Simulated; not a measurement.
# CaBr: energies, forces and stress near the listed structure, part 2 of 2

How do energy, forces, pressure and gap of CaBr change under moves of single atoms, distortions that keep the symmetry, other functionals? Each case is one self-consistent run.

DFT PBE, scalar-relativistic, plane waves, PAW. Earlier steps stand in the parts before.

## Step 5: A distortion that keeps the symmetry

The change: strain xx, yy, zz, yz, xz, xy = -5.6, -5.6, +3.4, +0.0, +0.0, +0.0 %; atoms moved by 0.06 Å root mean square, at most 0.06 Å.

File input.yaml:

```yaml
crystal:
  lattice:
    - [3.8534345118, 0.0, 0.0]
    - [-1.9267172559, 3.3371721791, 0.0]
    - [0.0, 0.0, 9.9962389423]
  atoms:
    - { symbol: Ca, position: [0.33333333, 0.66666667, 0.3343086069] }
    - { symbol: Ca, position: [0.66666667, 0.33333333, 0.8343086069] }
    - { symbol: Br, position: [0.33333333, 0.66666667, 0.0406913931] }
    - { symbol: Br, position: [0.66666667, 0.33333333, 0.5406913931] }
basis:
  ecutwfc: 420
kpoints:
  mp_grid: { grid: [12, 12, 6] }
hamiltonian:
  xc: pbe
scf:
  occupations: { method: gaussian, width: 0.1 }
output:
  forces: true
  stress: true
  eigenvalues: true
```

Launch:

```sh
$ dft run input.yaml --threads 1 --pin off --max-ram 1331MiB --backend cpu --events-out ev --progress --plain --runs-dir out
```

Standard output:

```text
Warning: RAYON_NUM_THREADS=1 ignored (pool sized by the plan → 1); use --threads N
Engine: dft, aarch64-unknown-linux-gnu
Pseudopotentials: kind: paw
Pseudopotential: Ca, paw, valence charge 10, recommended cutoff 420 eV (normal), Ca.paw
Pseudopotential: Br, paw, valence charge 7, recommended cutoff 420 eV (normal), Br.paw
Functional definition: PBE
  parameter kappa = 0.804
  parameter beta = 0.06672455060314922
  exchange = pbe_x(kappa = kappa, mu = beta*pi^2/3)
  correlation = pbe_c(beta = beta)
Crystal: 4 atoms, lattice volume = 128.547 Å³
Basis set: ecut = 420 eV, 2517 PW (Γ), exchange–correlation on 54×54×144 points (8 copies of the dense FFT grid, shifted against one another)
Bands: 21, of which v1, the nominal top of the filled ones, is band 17 counted from 1 (16 counted from 0)
Symmetry: 12 space group operations
Space group: P63mc (ITA 186), of the structure as read, at distance tolerance 5.0e-5 Å
k-points: 76 of 864 (time reversal used)
Non-local potential: Ca, projectors of the file, l = 0: 3, l = 1: 2, l = 2: 2
Non-local potential: Br, projectors of the file, l = 0: 2, l = 1: 2, l = 2: 2
PAW form: soft (Blöchl's): semilocal exchange-correlation on the pseudo side does not see the compensation charge
PAW one-centre angular grid: Ca, 110 points (default); XC on 64 Gauss nodes
PAW one-centre angular grid: Br, 110 points (default); XC on 64 Gauss nodes
Initial density: superposition of atomic densities (neutral atoms: chi_scale 0, normalization atom), corrected by the library's trained network
Initial wavefunctions: pseudopotential atomic-orbital guess
Functional: x = pbe(κ = 0.804, μ = 0.2195149727645171), c = pbe(β = 0.06672455060314922)
SCF iter   1: F=—  HF=-9204.863970 eV  |F-HF|=—  |Δ(HF+E_count)|=         —  Δρ=2.90e-3  dr2=1.59e-2  ethr=1.77e-3  ⟨swp⟩=8.9  Hψ=9788  notcnv=0
preconditioner: auto → Kerker (q_TF=auto, 2.186 Å⁻¹)  [metal: Δε(μ)=0.023 eV  Ē_g=5.492 eV  σ=0.100 eV  W_gap=0.13  n_scr=24 (ndim 8)  ℏωp=12.3 eV  f_vac=0.000  D(μ)=4.15/eV (n_scr^D=36)]
SCF iter   2: F=—  HF=-9204.862460 eV  |F-HF|=—  |Δ(HF+E_count)|=   1.51e-3  Δρ=1.67e-3  dr2=6.07e-3  ethr=4.67e-5  ⟨swp⟩=2.3  Hψ=2689  notcnv=0
SCF iter   3: F=—  HF=-9204.861754 eV  |F-HF|=—  |Δ(HF+E_count)|=   7.07e-4  Δρ=3.71e-4  dr2=3.91e-4  ethr=1.79e-5  ⟨swp⟩=2.1  Hψ=2296  notcnv=0
SCF iter   4: F=—  HF=-9204.861779 eV  |F-HF|=—  |Δ(HF+E_count)|=   2.57e-5  Δρ=1.19e-4  dr2=3.28e-5  ethr=1.15e-6  ⟨swp⟩=2.6  Hψ=2605  notcnv=0
SCF iter   5: F=—  HF=-9204.861728 eV  |F-HF|=—  |Δ(HF+E_count)|=   5.11e-5  Δρ=3.30e-5  dr2=2.53e-6  ethr=9.66e-8  ⟨swp⟩=2.4  Hψ=2456  notcnv=0
SCF iter   6: F=—  HF=-9204.861729 eV  |F-HF|=—  |Δ(HF+E_count)|=   8.99e-7  Δρ=1.10e-5  dr2=3.11e-7  ethr=7.45e-9  ⟨swp⟩=2.5  Hψ=2278  notcnv=0
SCF iter   7: F=-9204.861729 eV  HF=-9204.861729 eV  |F-HF|=1.24e-8  |Δ(HF+E_count)|=   2.02e-7  Δρ=3.99e-6  dr2=3.99e-8  ethr=2.94e-10  ⟨swp⟩=7.6  Hψ=7835  notcnv=0
SCF 1 converged in 7 iterations: F = -9204.861729 eV  dr2 = 3.99e-8
SCF converged after 7 iterations
Free energy (F): -9204.861729 eV
Harris-Foulkes:  -9204.861729 eV  (|F-HF|=1.24e-8)
Internal energy: -9204.840516 eV  (E = F + TS)
E sigma→0 (E₀):  -9204.851123 eV
Entropy (-TS):   -0.021213 eV (-5.303 meV/atom)
Fermi energy:    6.336679 eV
--- Per-component energies (eV) ---
  E_band       = -356.184125
  E_kinetic    = 823.399439
  E_local      = -2092.954853  (includes V_loc(G=0)·N_el)
  E_nonlocal   = 268.373911
  E_hartree    = 673.439273
  E_xc         = -803.535363
  E_vxc        = -549.589024  (∫ρ·V_xc dr)
  E_paw        = -6209.965538  (= ΣΔE_a)
  E_vpaw       = -152.297562  (= ΣTr[D̂ρ^β])
  E_aug_tail   = -0.000013  (compensation charges beyond the density's cutoff)
  E_ewald      = -1863.597372
  E_smearing   = -0.021213  (= −TS)
  E_closure    = -0.000000  (closes the sum)
  Σ components = -9204.861729   (vs F -9204.861729, Δ=0.00e0)
--- Forces (eV/Å), atoms counted from 1 ---
  atom   1  Ca     0.00000000     0.00000000     0.11867091
  atom   2  Ca    -0.00000000     0.00000000     0.11867091
  atom   3  Br    -0.00000000    -0.00000000    -0.11874146
  atom   4  Br     0.00000000     0.00000000    -0.11874146
  max |Σ_I F_I| component: 1.41e-4 eV/Å
--- Stress (GPa, compression-positive) ---
        2.470869       0.000000      -0.000000
        0.000000       2.470869       0.000000
       -0.000000       0.000000      -0.130462
  P = ⅓ Tr σ = 1.6038 GPa (16.038 kbar)
--- Band table (eV; the first three rows and the last of 76) ---
  k-point 0: bands = ["-35.9028", "-35.9026", "-16.9085", "-16.8794", "-16.8769", "-16.8769", "-16.8765", "-16.8765", "-10.3162", "-10.1923", "0.2057", "1.0105", "2.8759", "2.8759", "2.9574", "2.9574", "4.4381", "6.0031", "8.4694", "8.4694", "8.5696"]
  k-point 1: bands = ["-35.9028", "-35.9026", "-16.9066", "-16.8813", "-16.8769", "-16.8769", "-16.8765", "-16.8765", "-10.3080", "-10.2007", "0.2496", "0.9416", "2.8812", "2.8812", "2.9518", "2.9518", "4.5514", "5.9050", "8.4778", "8.4778", "8.5660"]
  k-point 2: bands = ["-35.9027", "-35.9026", "-16.9013", "-16.8867", "-16.8768", "-16.8768", "-16.8766", "-16.8766", "-10.2855", "-10.2236", "0.3748", "0.7689", "2.8958", "2.8958", "2.9365", "2.9365", "4.8505", "5.6298", "8.5002", "8.5002", "8.5526"]
  k-point 75: bands = ["-35.8897", "-35.8897", "-16.9760", "-16.9760", "-16.9651", "-16.9651", "-16.8595", "-16.8595", "-9.8961", "-9.8961", "1.1465", "1.1465", "1.2088", "1.2088", "1.4431", "1.4431", "6.9831", "6.9831", "7.3500", "7.3500", "8.8275"]
```

It took 32 s on 1 thread of an Arm CPU, shared host; peak memory 0.49 GiB.

## Step 6: Functional and cell changed: LDA

Against the listed cell: strain xx, yy, zz, yz, xz, xy = -2.2, -2.2, +3.8, +0.0, +0.0, +0.0 %; atoms moved by 0.25 Å root mean square, at most 0.25 Å.

File input.yaml:

```yaml
crystal:
  lattice:
    - [3.994419302, 0.0, 0.0]
    - [-1.9972096509, 3.4592685889, 0.0]
    - [0.0, 0.0, 10.0399569518]
  atoms:
    - { symbol: Ca, position: [0.33333333, 0.66666667, 0.3663594714] }
    - { symbol: Ca, position: [0.66666667, 0.33333333, 0.8663594714] }
    - { symbol: Br, position: [0.33333333, 0.66666667, 0.0086405286] }
    - { symbol: Br, position: [0.66666667, 0.33333333, 0.5086405286] }
basis:
  ecutwfc: 420
kpoints:
  mp_grid: { grid: [12, 12, 6] }
hamiltonian:
  xc: lda
scf:
  occupations: { method: gaussian, width: 0.1 }
output:
  forces: true
  stress: true
  eigenvalues: true
  populations: true
```

Launch:

```sh
$ dft run input.yaml --threads 1 --pin off --max-ram 1331MiB --backend cpu --events-out ev --progress --plain --runs-dir out
```

Standard output:

```text
Warning: RAYON_NUM_THREADS=1 ignored (pool sized by the plan → 1); use --threads N
Engine: dft, aarch64-unknown-linux-gnu
Pseudopotentials: kind: paw
Pseudopotential: Ca, paw, valence charge 10, recommended cutoff 420 eV (normal), Ca.paw
Pseudopotential: Br, paw, valence charge 7, recommended cutoff 420 eV (normal), Br.paw
Functional definition: SPW92
  exchange = slater_x
  correlation = pw_c
Crystal: 4 atoms, lattice volume = 138.730 Å³
Basis set: ecut = 420 eV, 2757 PW (Γ)
Bands: 21, of which v1, the nominal top of the filled ones, is band 17 counted from 1 (16 counted from 0)
Symmetry: 12 space group operations
Space group: P63mc (ITA 186), of the structure as read, at distance tolerance 5.2e-5 Å
k-points: 76 of 864 (time reversal used)
Non-local potential: Ca, projectors of the file, l = 0: 3, l = 1: 2, l = 2: 2
Non-local potential: Br, projectors of the file, l = 0: 2, l = 1: 2, l = 2: 2
PAW form: soft (Blöchl's): semilocal exchange-correlation on the pseudo side does not see the compensation charge
PAW frozen core: Ca, regenerated for the run's functional, and the local potential with it (the file was generated under x = pbe(κ = 0.804, μ = 0.2195149727645171), c = pbe(β = 0.06672455060314922))
PAW frozen core: Br, regenerated for the run's functional, and the local potential with it (the file was generated under x = pbe(κ = 0.804, μ = 0.2195149727645171), c = pbe(β = 0.06672455060314922))
PAW one-centre angular grid: Ca, 110 points (default); XC on 64 Gauss nodes
PAW one-centre angular grid: Br, 110 points (default); XC on 64 Gauss nodes
Initial density: superposition of atomic densities (neutral atoms: chi_scale 0, normalization atom), corrected by the library's trained network
Initial wavefunctions: pseudopotential atomic-orbital guess
Functional: x = slater, c = lda
SCF iter   1: F=—  HF=-8937.307899 eV  |F-HF|=—  |Δ(HF+E_count)|=         —  Δρ=5.01e-3  dr2=3.96e-2  ethr=1.77e-3  ⟨swp⟩=9.5  Hψ=9988  notcnv=0
preconditioner: auto → Kerker (q_TF=auto, 2.158 Å⁻¹)  [metal: Δε(μ)=0.006 eV  Ē_g=5.915 eV  σ=0.100 eV  W_gap=0.04  n_scr=24 (ndim 8)  ℏωp=11.8 eV  f_vac=0.000  D(μ)=8.02/eV (n_scr^D=82)]
SCF iter   2: F=—  HF=-8937.303399 eV  |F-HF|=—  |Δ(HF+E_count)|=   4.50e-3  Δρ=2.67e-3  dr2=1.32e-2  ethr=1.17e-4  ⟨swp⟩=2.1  Hψ=2793  notcnv=0
SCF iter   3: F=—  HF=-8937.302185 eV  |F-HF|=—  |Δ(HF+E_count)|=   1.21e-3  Δρ=6.89e-4  dr2=1.80e-3  ethr=3.89e-5  ⟨swp⟩=1.8  Hψ=1797  notcnv=0
SCF iter   4: F=—  HF=-8937.302038 eV  |F-HF|=—  |Δ(HF+E_count)|=   1.47e-4  Δρ=2.00e-4  dr2=7.70e-5  ethr=5.30e-6  ⟨swp⟩=2.4  Hψ=2286  notcnv=0
SCF iter   5: F=—  HF=-8937.302033 eV  |F-HF|=—  |Δ(HF+E_count)|=   5.38e-6  Δρ=4.02e-5  dr2=5.25e-6  ethr=2.27e-7  ⟨swp⟩=2.5  Hψ=2498  notcnv=0
SCF iter   6: F=—  HF=-8937.302033 eV  |F-HF|=—  |Δ(HF+E_count)|=   9.37e-8  Δρ=1.27e-5  dr2=5.93e-7  ethr=1.54e-8  ⟨swp⟩=2.2  Hψ=2341  notcnv=0
SCF iter   7: F=-8937.302033 eV  HF=-8937.302033 eV  |F-HF|=2.26e-8  |Δ(HF+E_count)|=   2.60e-8  Δρ=5.90e-6  dr2=6.16e-8  ethr=2.94e-10  ⟨swp⟩=8.0  Hψ=8509  notcnv=0
SCF 1 converged in 7 iterations: F = -8937.302033 eV  dr2 = 6.16e-8
SCF converged after 7 iterations
Free energy (F): -8937.302033 eV
Harris-Foulkes:  -8937.302033 eV  (|F-HF|=2.26e-8)
Internal energy: -8937.260615 eV  (E = F + TS)
E sigma→0 (E₀):  -8937.281324 eV
Entropy (-TS):   -0.041418 eV (-10.354 meV/atom)
Fermi energy:    5.793634 eV
--- Per-component energies (eV) ---
  E_band       = -390.567881
  E_kinetic    = 827.243565
  E_local      = -2381.047124  (includes V_loc(G=0)·N_el)
  E_nonlocal   = 279.102998
  E_hartree    = 795.787637
  E_xc         = -793.946888
  E_vxc        = -550.976653  (∫ρ·V_xc dr)
  E_paw        = -5954.215520  (= ΣΔE_a)
  E_vpaw       = -156.467753  (= ΣTr[D̂ρ^β])
  E_aug_tail   = -0.000012  (compensation charges beyond the density's cutoff)
  E_ewald      = -1711.164626
  E_core_change = 0.979354  (= ΣΔE_core)
  E_smearing   = -0.041418  (= −TS)
  E_closure    = 0.000000  (closes the sum)
  Σ components = -8937.302033   (vs F -8937.302033, Δ=0.00e0)
--- Forces (eV/Å), atoms counted from 1 ---
  atom   1  Ca    -0.00000000    -0.00000000    -1.18503406
  atom   2  Ca     0.00000000     0.00000000    -1.18503406
  atom   3  Br     0.00000000     0.00000000     1.18506044
  atom   4  Br    -0.00000000    -0.00000000     1.18506044
  max |Σ_I F_I| component: 5.28e-5 eV/Å
--- Stress (GPa, compression-positive) ---
        2.792577      -0.000000       0.000000
       -0.000000       2.792577       0.000000
        0.000000       0.000000       2.238946
  P = ⅓ Tr σ = 2.6080 GPa (26.080 kbar)
--- Band table (eV; the first three rows and the last of 76) ---
  k-point 0: bands = ["-36.2724", "-36.2722", "-17.6370", "-17.6226", "-17.5105", "-17.5105", "-17.5102", "-17.5102", "-11.7321", "-11.6825", "-0.6451", "-0.1856", "0.7440", "0.7440", "0.7722", "0.7722", "4.1313", "6.4667", "7.1899", "7.4737", "7.4737"]
  k-point 1: bands = ["-36.2724", "-36.2723", "-17.6361", "-17.6236", "-17.5105", "-17.5105", "-17.5102", "-17.5102", "-11.7288", "-11.6858", "-0.6186", "-0.2219", "0.7459", "0.7459", "0.7703", "0.7703", "4.2357", "6.1065", "7.3087", "7.4855", "7.4855"]
  k-point 2: bands = ["-36.2723", "-36.2723", "-17.6334", "-17.6263", "-17.5104", "-17.5104", "-17.5103", "-17.5103", "-11.7197", "-11.6949", "-0.5437", "-0.3161", "0.7510", "0.7510", "0.7651", "0.7651", "4.5320", "5.5275", "7.4379", "7.5184", "7.5184"]
  k-point 75: bands = ["-36.2615", "-36.2615", "-17.6557", "-17.6557", "-17.5865", "-17.5865", "-17.5702", "-17.5702", "-11.4430", "-11.4430", "-0.3938", "-0.3938", "-0.1907", "-0.1907", "0.2979", "0.2979", "6.0752", "6.0752", "6.6504", "6.6504", "7.8737"]
--- Löwdin populations: 4 sites ---
  site symbol       q [e]
     0     Ca      8.7906
     1     Ca      8.7906
     2     Br      7.6487
     3     Br      7.6487
  spilling = 0.032979 (of n_electrons = 34.000000)
```

Wall time 44 s (1 thread of an Arm CPU, shared host); peak memory 0.48 GiB.

Site by site:

| atom | Löwdin electrons |
| --- | --- |
| Ca1 | 8.79 |
| Ca2 | 8.79 |
| Br3 | 7.65 |
| Br4 | 7.65 |

The Löwdin counts miss 1.12 of the 34 electrons, which the atomic orbitals do not span, so they are no charges.

## Step 7: Results

This closing draws on all 2 parts.

| step | case | energy (meV/atom) | pressure (GPa) | largest force (eV/Å) | gap on the mesh (eV) |
| --- | --- | --- | --- | --- | --- |
| 2 | a single atom displaced | +0.0 | 0.5 | 0.15 | 0.00 |
| 3 | one atom moved | +8.6 | 0.6 | 0.52 | 0.00 |
| 4 | a change within the space group | +35.0* | -1.4 | 0.32 | 0.00 |
| 5 | a distortion that keeps the symmetry | +23.7* | 1.6 | 0.12 | 0.00 |
| 6 | functional and cell changed: LDA | n/a | 2.6 | 1.19 | 0.00 |

Energies are counted from step 2, with the smearing taken to zero; a star marks another k mesh, which can shift energies by itself, so starred rows don't rank against the others. Other atoms or functionals have another zero of energy (n/a). A gap of 0.00 means none on the mesh at this level.

**Reading.** Among the distorted cells of the listed formula and level the largest force, 0.52 eV/Å, acts on Br4 in step 3. The pressure is 1.6 GPa in the smallest cell and -1.4 GPa in the largest; between them shape and moved atoms count too. The distorted cells of the listed formula and level show no gap on the mesh. The final runs have no spin polarisation, so no magnetic state was tried and one may lie lower.
